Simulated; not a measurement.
**F3H4NSi2: single points with varied inputs**

How do the results and run time of F3H4NSi2 respond when the settings are drawn wide?

The runs use an electronic-structure code, Gaussian basis; the settings change from run to run.

**1. The relaxed structure**

The geometry comes from an earlier relaxation with PBE0-D4 in a triple-zeta def2 set; it is a stationary point, not always the lowest conformer.

SMILES `F[SiH2]N[SiH](F)F`, 10 atoms, charge 0, spin multiplicity 1.

Atoms are counted from 1 here; the program's logs count them from 0.

Bond lengths: F1–Si2 1.597 Å, Si2–N3 1.716 Å, Si2–H7 1.477 Å, Si2–H8 1.478 Å, N3–Si4 1.699 Å, N3–H9 1.013 Å, Si4–F5 1.585 Å, Si4–F6 1.586 Å, Si4–H10 1.468 Å. Angles: F1–Si2–N3 111.7°, F1–Si2–H7 107.4°, F1–Si2–H8 106.4°, N3–Si2–H7 108.1°, N3–Si2–H8 109.4°, H7–Si2–H8 113.9°, Si2–N3–Si4 128.3°, Si2–N3–H9 115.6°, Si4–N3–H9 116.0°, N3–Si4–F5 110.8°, N3–Si4–F6 110.9°, N3–Si4–H10 110.4°, F5–Si4–F6 104.7°, F5–Si4–H10 110.2°, F6–Si4–H10 109.7°.

**2. wB97/def2-TZVPP**

Input file in.yaml:

```yaml
crystal:
  periodic: [false, false, false]
  atoms:
    - {symbol: F, position_ang: [-0.694499, -2.455827, 0.573327]}
    - {symbol: Si, position_ang: [-1.044808, -1.130451, -0.246131]}
    - {symbol: N, position_ang: [0.342940, -0.152121, -0.493062]}
    - {symbol: Si, position_ang: [0.866471, 1.183649, 0.417683]}
    - {symbol: F, position_ang: [2.346410, 0.963556, 0.940827]}
    - {symbol: F, position_ang: [0.947083, 2.485574, -0.483767]}
    - {symbol: H, position_ang: [-2.014327, -0.357690, 0.557236]}
    - {symbol: H, position_ang: [-1.570718, -1.575836, -1.553281]}
    - {symbol: H, position_ang: [0.945489, -0.432312, -1.257360]}
    - {symbol: H, position_ang: [-0.040939, 1.420259, 1.547427]}
basis:
  gaussian: {orbitals: def2-TZVPP}
hamiltonian: {xc: {name: wB97}}
```

Launch:

```bash
$ dft run in.yaml --threads 4 --pin off --events-out ev --progress --plain --max-ram 10444MiB
```

What it wrote:

```text
Functional definition: wB97
  name "wB97"
  cite "Chai & Head-Gordon, J. Chem. Phys. 128, 084106 (2008) doi:10.1063/1.2834918"
  cite "Becke, J. Chem. Phys. 107, 8554 (1997) doi:10.1063/1.475007"
  parameter omega = 0.4/bohr
  parameter cx1 = 1.13116
  parameter cx2 = -2.74915
  parameter cx3 = 12.0900
  parameter cx4 = -5.71642
  parameter css1 = -2.55352
  parameter css2 = 11.8926
  parameter css3 = -26.9452
  parameter css4 = 17.0927
  parameter cos1 = 3.99051
  parameter cos2 = -17.0066
  parameter cos3 = 1.07292
  parameter cos4 = 8.88211
  # The coefficients of nought are those of the uniform gas.
  exchange = spin_sum(e_x_unif_sr(omega)*poly(b97_u_x, 1, cx1, cx2, cx3, cx4)) + exact_x_lr(omega)
  correlation = spin_sum(e_c_pw_same_spin*poly(b97_u_same, 1, css1, css2, css3, css4))
      + integral(e_c_pw_opposite_spin*poly(b97_u_opposite, 1, cos1, cos2, cos3, cos4))
1435 factors; their error is unknown
444 factors; integrals over basis functions are off by at most 2.5e-5 eV
mean field evaluation 1: about -25464.6876 eV, gradient 6.6e1 eV
mean field evaluation 2: about -25465.3584 eV, gradient 6.7e1 eV
mean field evaluation 4: about -25471.4779 eV, gradient 2.7e0 eV
mean field evaluation 8: about -25471.4570 eV, gradient 4.1e-2 eV
mean field evaluation 16: about -25471.4570 eV, gradient 3.2e-5 eV
mean field -25471.45700286 eV, -936.0587796816 hartree, gradient 3.2e-5 eV, S^2 0.000000; 0 other end points of the search recorded, 0 dependent functions left out
reference -25471.45699198 eV, -936.0587792817 hartree; 33, 33 occupied and 231, 231 virtual orbitals, 1435 factors
Total energy: -25471.45699198 eV, -936.0587792817 hartree
```

Run time: 5.5 s. Hardware: 4 threads of Arm Neoverse V1, shared host; peak memory 0.59 GiB.

**3. CAM-B3LYP/def2-mTZVPP**

Set apart from the defaults: charge -1, multiplicity 2, D3(BJ) with three-body dispersion.

in.yaml, as its differences from that of step 2:

```diff
@@ -14,3 +14,6 @@
 basis:
-  gaussian: {orbitals: def2-TZVPP}
-hamiltonian: {xc: {name: wB97}}
+  gaussian: {orbitals: def2-mTZVPP}
+total_charge: -1
+magnetization: {spin_polarized: true, initial_magnetization: 1}
+hamiltonian: {xc: {name: CAM-B3LYP}, dispersion: d3bjatm}
+output: {forces: true}
```

Same command.

What it wrote:

```text
Functional definition: CAM-B3LYP
  name "CAM-B3LYP"
  cite "Yanai, Tew & Handy, Chem. Phys. Lett. 393, 51 (2004) doi:10.1016/j.cplett.2004.06.011"
  cite "Iikura, Tsuneda, Yanai & Hirao, J. Chem. Phys. 115, 3540 (2001) doi:10.1063/1.1383587"
  cite "Becke, Phys. Rev. A 38, 3098 (1988) doi:10.1103/PhysRevA.38.3098"
  cite "Lee, Yang & Parr, Phys. Rev. B 37, 785 (1988) doi:10.1103/PhysRevB.37.785"
  cite "Vosko, Wilk & Nusair, Can. J. Phys. 58, 1200 (1980) doi:10.1139/p80-159"
  parameter alpha = 0.19
  parameter beta = 0.46
  parameter omega = 0.33/bohr
  parameter ac = 0.81
  # Exact exchange under (alpha + beta erf(omega r))/r, Becke's under what is left of 1/r.
  exchange = (1 - alpha - beta)*b88_x + beta*b88_x_sr(omega) + alpha*exact_x + beta*exact_x_lr(omega)
  correlation = (1 - ac)*vwn5_c + ac*lyp_c
1330 factors; their error is unknown
509 factors; integrals over basis functions are off by at most 6.4e-6 eV
mean field evaluation 1: about -25464.0077 eV, gradient 3.5e1 eV
mean field evaluation 2: about -25461.8628 eV, gradient 4.1e1 eV
mean field evaluation 4: about -25468.2994 eV, gradient 2.1e0 eV
mean field evaluation 8: about -25468.3221 eV, gradient 9.9e-2 eV
mean field evaluation 16: about -25468.4324 eV, gradient 1.3e-2 eV
mean field evaluation 32: about -25468.4328 eV, gradient 3.4e-4 eV
mean field -25468.43276847 eV, -935.9476411176 hartree, gradient 6.5e-7 eV, S^2 0.751458; 6 other end points of the search recorded, 0 dependent functions left out
the calculation of the forces begins
reference -25468.43291420 eV, -935.9476464729 hartree; 34, 33 occupied and 136, 137 virtual orbitals, 1330 factors
Total energy: -25468.61376781 eV, -935.9542927205 hartree
Atom 0 at    -0.694499    -2.455827     0.573327 Å, force     0.455532    -0.899212     0.621961 eV/Å
Atom 1 at    -1.044808    -1.130451    -0.246131 Å, force    -1.038152     0.779518    -0.819624 eV/Å
Atom 2 at     0.342940    -0.152121    -0.493062 Å, force    -0.105752     0.723562     1.137605 eV/Å
Atom 3 at     0.866471     1.183649     0.417683 Å, force    -1.629567    -1.618897    -0.190949 eV/Å
Atom 4 at     2.346410     0.963556     0.940827 Å, force     0.911042     0.238983     0.414568 eV/Å
Atom 5 at     0.947083     2.485574    -0.483767 Å, force     0.240220     0.920971    -0.274808 eV/Å
Atom 6 at    -2.014327    -0.357690     0.557236 Å, force     0.047663    -0.040792     0.026876 eV/Å
Atom 7 at    -1.570718    -1.575836    -1.553281 Å, force     0.017074    -0.026827     0.039552 eV/Å
Atom 8 at     0.945489    -0.432312    -1.257360 Å, force     0.800375    -0.568257    -1.211399 eV/Å
Atom 9 at    -0.040939     1.420259     1.547427 Å, force     0.301565     0.490950     0.256218 eV/Å
Dipole moment:     0.405443     0.606620     0.246907 e Å
```

It took 24 s on 4 threads of Arm Neoverse V1, shared host; peak memory 1.1 GiB.

Largest force 2.305 eV/Å, ⟨S²⟩ 0.751.

**4. B97M-V/def2-TZVPP**

Options: charge +1, multiplicity 2, density fitting with def2-universal-jkfit.

in.yaml, as its differences from that of step 3:

```diff
@@ -14,6 +14,6 @@
 basis:
-  gaussian: {orbitals: def2-mTZVPP}
-total_charge: -1
+  gaussian: {orbitals: def2-TZVPP, fitting: {mean_field: def2-universal-jkfit}}
+total_charge: 1
 magnetization: {spin_polarized: true, initial_magnetization: 1}
-hamiltonian: {xc: {name: CAM-B3LYP}, dispersion: d3bjatm}
+hamiltonian: {xc: {name: B97M-V}}
 output: {forces: true}
```

Same command.

What it wrote:

```text
Functional definition: B97M-V
  name "B97M-V"
  cite "Mardirossian & Head-Gordon, J. Chem. Phys. 142, 074111 (2015) doi:10.1063/1.4907719"
  cite "Becke, J. Chem. Phys. 107, 8554 (1997) doi:10.1063/1.475007"
  cite "Vydrov & Van Voorhis, J. Chem. Phys. 133, 244103 (2010) doi:10.1063/1.3521275"
  # Of w^i u^j: cxij and so on, Table III.
  parameter cx00 = 1.000
  parameter cx01 = 1.308
  parameter cx02 = 1.901
  parameter cx10 = 0.416
  parameter cx11 = 3.070
  parameter css00 = 1.000
  parameter css02 = -1.855
  parameter css10 = -5.668
  parameter css32 = -20.497
  parameter css42 = -20.364
  parameter cos00 = 1.000
  parameter cos01 = 1.573
  parameter cos03 = -6.298
  parameter cos10 = 2.535
  parameter cos32 = -6.427
  parameter b = 6.0
  parameter c = 0.01
  gx(w, u) = cx00 + cx01*u + cx02*u^2 + (cx10 + cx11*u)*w
  gss(w, u) = css00 + css02*u^2 + css10*w + (css32*w^3 + css42*w^4)*u^2
  gos(w, u) = cos00 + cos01*u + cos03*u^3 + cos10*w + cos32*w^3*u^2
  exchange = spin_sum(e_x_unif_s*gx(b97_w, b97_u_x))
  correlation = spin_sum(e_c_pw_mod_same_spin*gss(b97_w, b97_u_same))
      + integral(e_c_pw_mod_opposite_spin*gos(b97_w_opposite, b97_u_opposite)) + vv10(b, c)
636 factors; integrals over basis functions are off by at most 1.6e0 eV
mean field evaluation 1: about -25433.2932 eV, gradient 8.0e1 eV
mean field evaluation 2: about -25304.6828 eV, gradient 1.8e2 eV
mean field evaluation 4: about -25449.3608 eV, gradient 3.0e1 eV
mean field evaluation 8: about -25454.8032 eV, gradient 3.5e0 eV
mean field evaluation 16: about -25454.8685 eV, gradient 6.3e-3 eV
mean field evaluation 32: about -25454.8386 eV, gradient 9.6e-1 eV
mean field -25454.86846644 eV, -935.4491622122 hartree, gradient 3.6e-5 eV, S^2 0.755321; 6 other end points of the search recorded, 0 dependent functions left out
the calculation of the forces begins
reference -25454.86852497 eV, -935.4491643631 hartree; 33, 32 occupied and 231, 232 virtual orbitals, 636 factors
Total energy: -25454.86852497 eV, -935.4491643631 hartree
Atom 0 at    -0.694499    -2.455827     0.573327 Å, force     0.358055     0.994277    -0.691306 eV/Å
Atom 1 at    -1.044808    -1.130451    -0.246131 Å, force    -2.946175    -2.292333     1.663223 eV/Å
Atom 2 at     0.342940    -0.152121    -0.493062 Å, force     1.142599    -0.794923    -1.685121 eV/Å
Atom 3 at     0.866471     1.183649     0.417683 Å, force     1.736210     4.260081     2.282541 eV/Å
Atom 4 at     2.346410     0.963556     0.940827 Å, force    -1.012917    -0.597185    -0.613684 eV/Å
Atom 5 at     0.947083     2.485574    -0.483767 Å, force    -0.355290    -1.212531     0.076017 eV/Å
Atom 6 at    -2.014327    -0.357690     0.557236 Å, force     0.313867    -0.030031    -0.184218 eV/Å
Atom 7 at    -1.570718    -1.575836    -1.553281 Å, force     0.242095     0.326886    -0.373324 eV/Å
Atom 8 at     0.945489    -0.432312    -1.257360 Å, force     0.465178    -0.292809    -0.140705 eV/Å
Atom 9 at    -0.040939     1.420259     1.547427 Å, force     0.056378    -0.361430    -0.333424 eV/Å
Dipole moment:    -0.443865    -0.337117    -0.562538 e Å
```

Wall time 26 s (4 threads of Arm Neoverse V1, shared host); peak memory 0.73 GiB.

Largest force 5.135 eV/Å, ⟨S²⟩ 0.755.

**5. wPBEh/def2-TZVP**

Options: the search for lower states set to full.

in.yaml, as its differences from that of step 4:

```diff
@@ -14,6 +14,5 @@
 basis:
-  gaussian: {orbitals: def2-TZVPP, fitting: {mean_field: def2-universal-jkfit}}
-total_charge: 1
-magnetization: {spin_polarized: true, initial_magnetization: 1}
-hamiltonian: {xc: {name: B97M-V}}
+  gaussian: {orbitals: def2-TZVP}
+hamiltonian: {xc: {name: wPBEh}}
+scf: {lower_state_search: full}
 output: {forces: true}
```

Launched as before.

What it wrote:

```text
Functional definition: wPBEh
  name "wPBEh"
  cite "Heyd, Scuseria & Ernzerhof, J. Chem. Phys. 118, 8207 (2003) doi:10.1063/1.1564060"
  cite "Krukau, Vydrov, Izmaylov & Scuseria, J. Chem. Phys. 125, 224106 (2006) doi:10.1063/1.2404663"
  cite "Heyd & Scuseria, J. Chem. Phys. 120, 7274 (2004) doi:10.1063/1.1668634"
  cite "Ernzerhof & Perdew, J. Chem. Phys. 109, 3313 (1998) doi:10.1063/1.476928"
  cite "Perdew, Burke & Ernzerhof, Phys. Rev. Lett. 77, 3865 (1996) doi:10.1103/PhysRevLett.77.3865"
  parent pbe
  parameter a = 0.25
  parameter omega = 0.11/bohr
  exchange = wpbe_x - a*pbe_x_sr(omega) + a*exact_x_sr(omega)
  correlation = pbe_c
1335 factors; their error is unknown
97 factors; integrals over basis functions are off by at most 2.8e-7 eV
mean field evaluation 1: about -25449.5937 eV, gradient 7.6e1 eV
mean field evaluation 2: about -25436.2507 eV, gradient 1.1e2 eV
mean field evaluation 4: about -25458.5751 eV, gradient 5.2e0 eV
mean field evaluation 8: about -25458.6205 eV, gradient 7.3e-2 eV
mean field evaluation 16: about -25458.7220 eV, gradient 4.7e-5 eV
mean field -25458.72201702 eV, -935.5907775838 hartree, gradient 4.7e-5 eV, S^2 0.000000; 0 other end points of the search recorded, 0 dependent functions left out
the calculation of the forces begins
reference -25458.72205876 eV, -935.5907791178 hartree; 33, 33 occupied and 189, 189 virtual orbitals, 1335 factors
Total energy: -25458.72205876 eV, -935.5907791178 hartree
Atom 0 at    -0.694499    -2.455827     0.573327 Å, force     0.000819    -0.026882     0.013529 eV/Å
Atom 1 at    -1.044808    -1.130451    -0.246131 Å, force    -0.013801     0.032830    -0.014425 eV/Å
Atom 2 at     0.342940    -0.152121    -0.493062 Å, force     0.010365    -0.000273    -0.010014 eV/Å
Atom 3 at     0.866471     1.183649     0.417683 Å, force    -0.046911    -0.026798     0.015970 eV/Å
Atom 4 at     2.346410     0.963556     0.940827 Å, force     0.026402     0.001432     0.010678 eV/Å
Atom 5 at     0.947083     2.485574    -0.483767 Å, force     0.003512     0.025400    -0.012437 eV/Å
Atom 6 at    -2.014327    -0.357690     0.557236 Å, force     0.005778    -0.009273    -0.006081 eV/Å
Atom 7 at    -1.570718    -1.575836    -1.553281 Å, force     0.003201     0.001595     0.011631 eV/Å
Atom 8 at     0.945489    -0.432312    -1.257360 Å, force    -0.004345     0.002166     0.005573 eV/Å
Atom 9 at    -0.040939     1.420259     1.547427 Å, force     0.014980    -0.000199    -0.014424 eV/Å
Dipole moment:    -0.201395    -0.050020    -0.233164 e Å
```

Wall time 4.2 s (4 threads of Arm Neoverse V1, shared host); peak memory 0.65 GiB.

Largest force 0.056 eV/Å, dipole 1.50 D.

(Continued in part 2 of 2.)
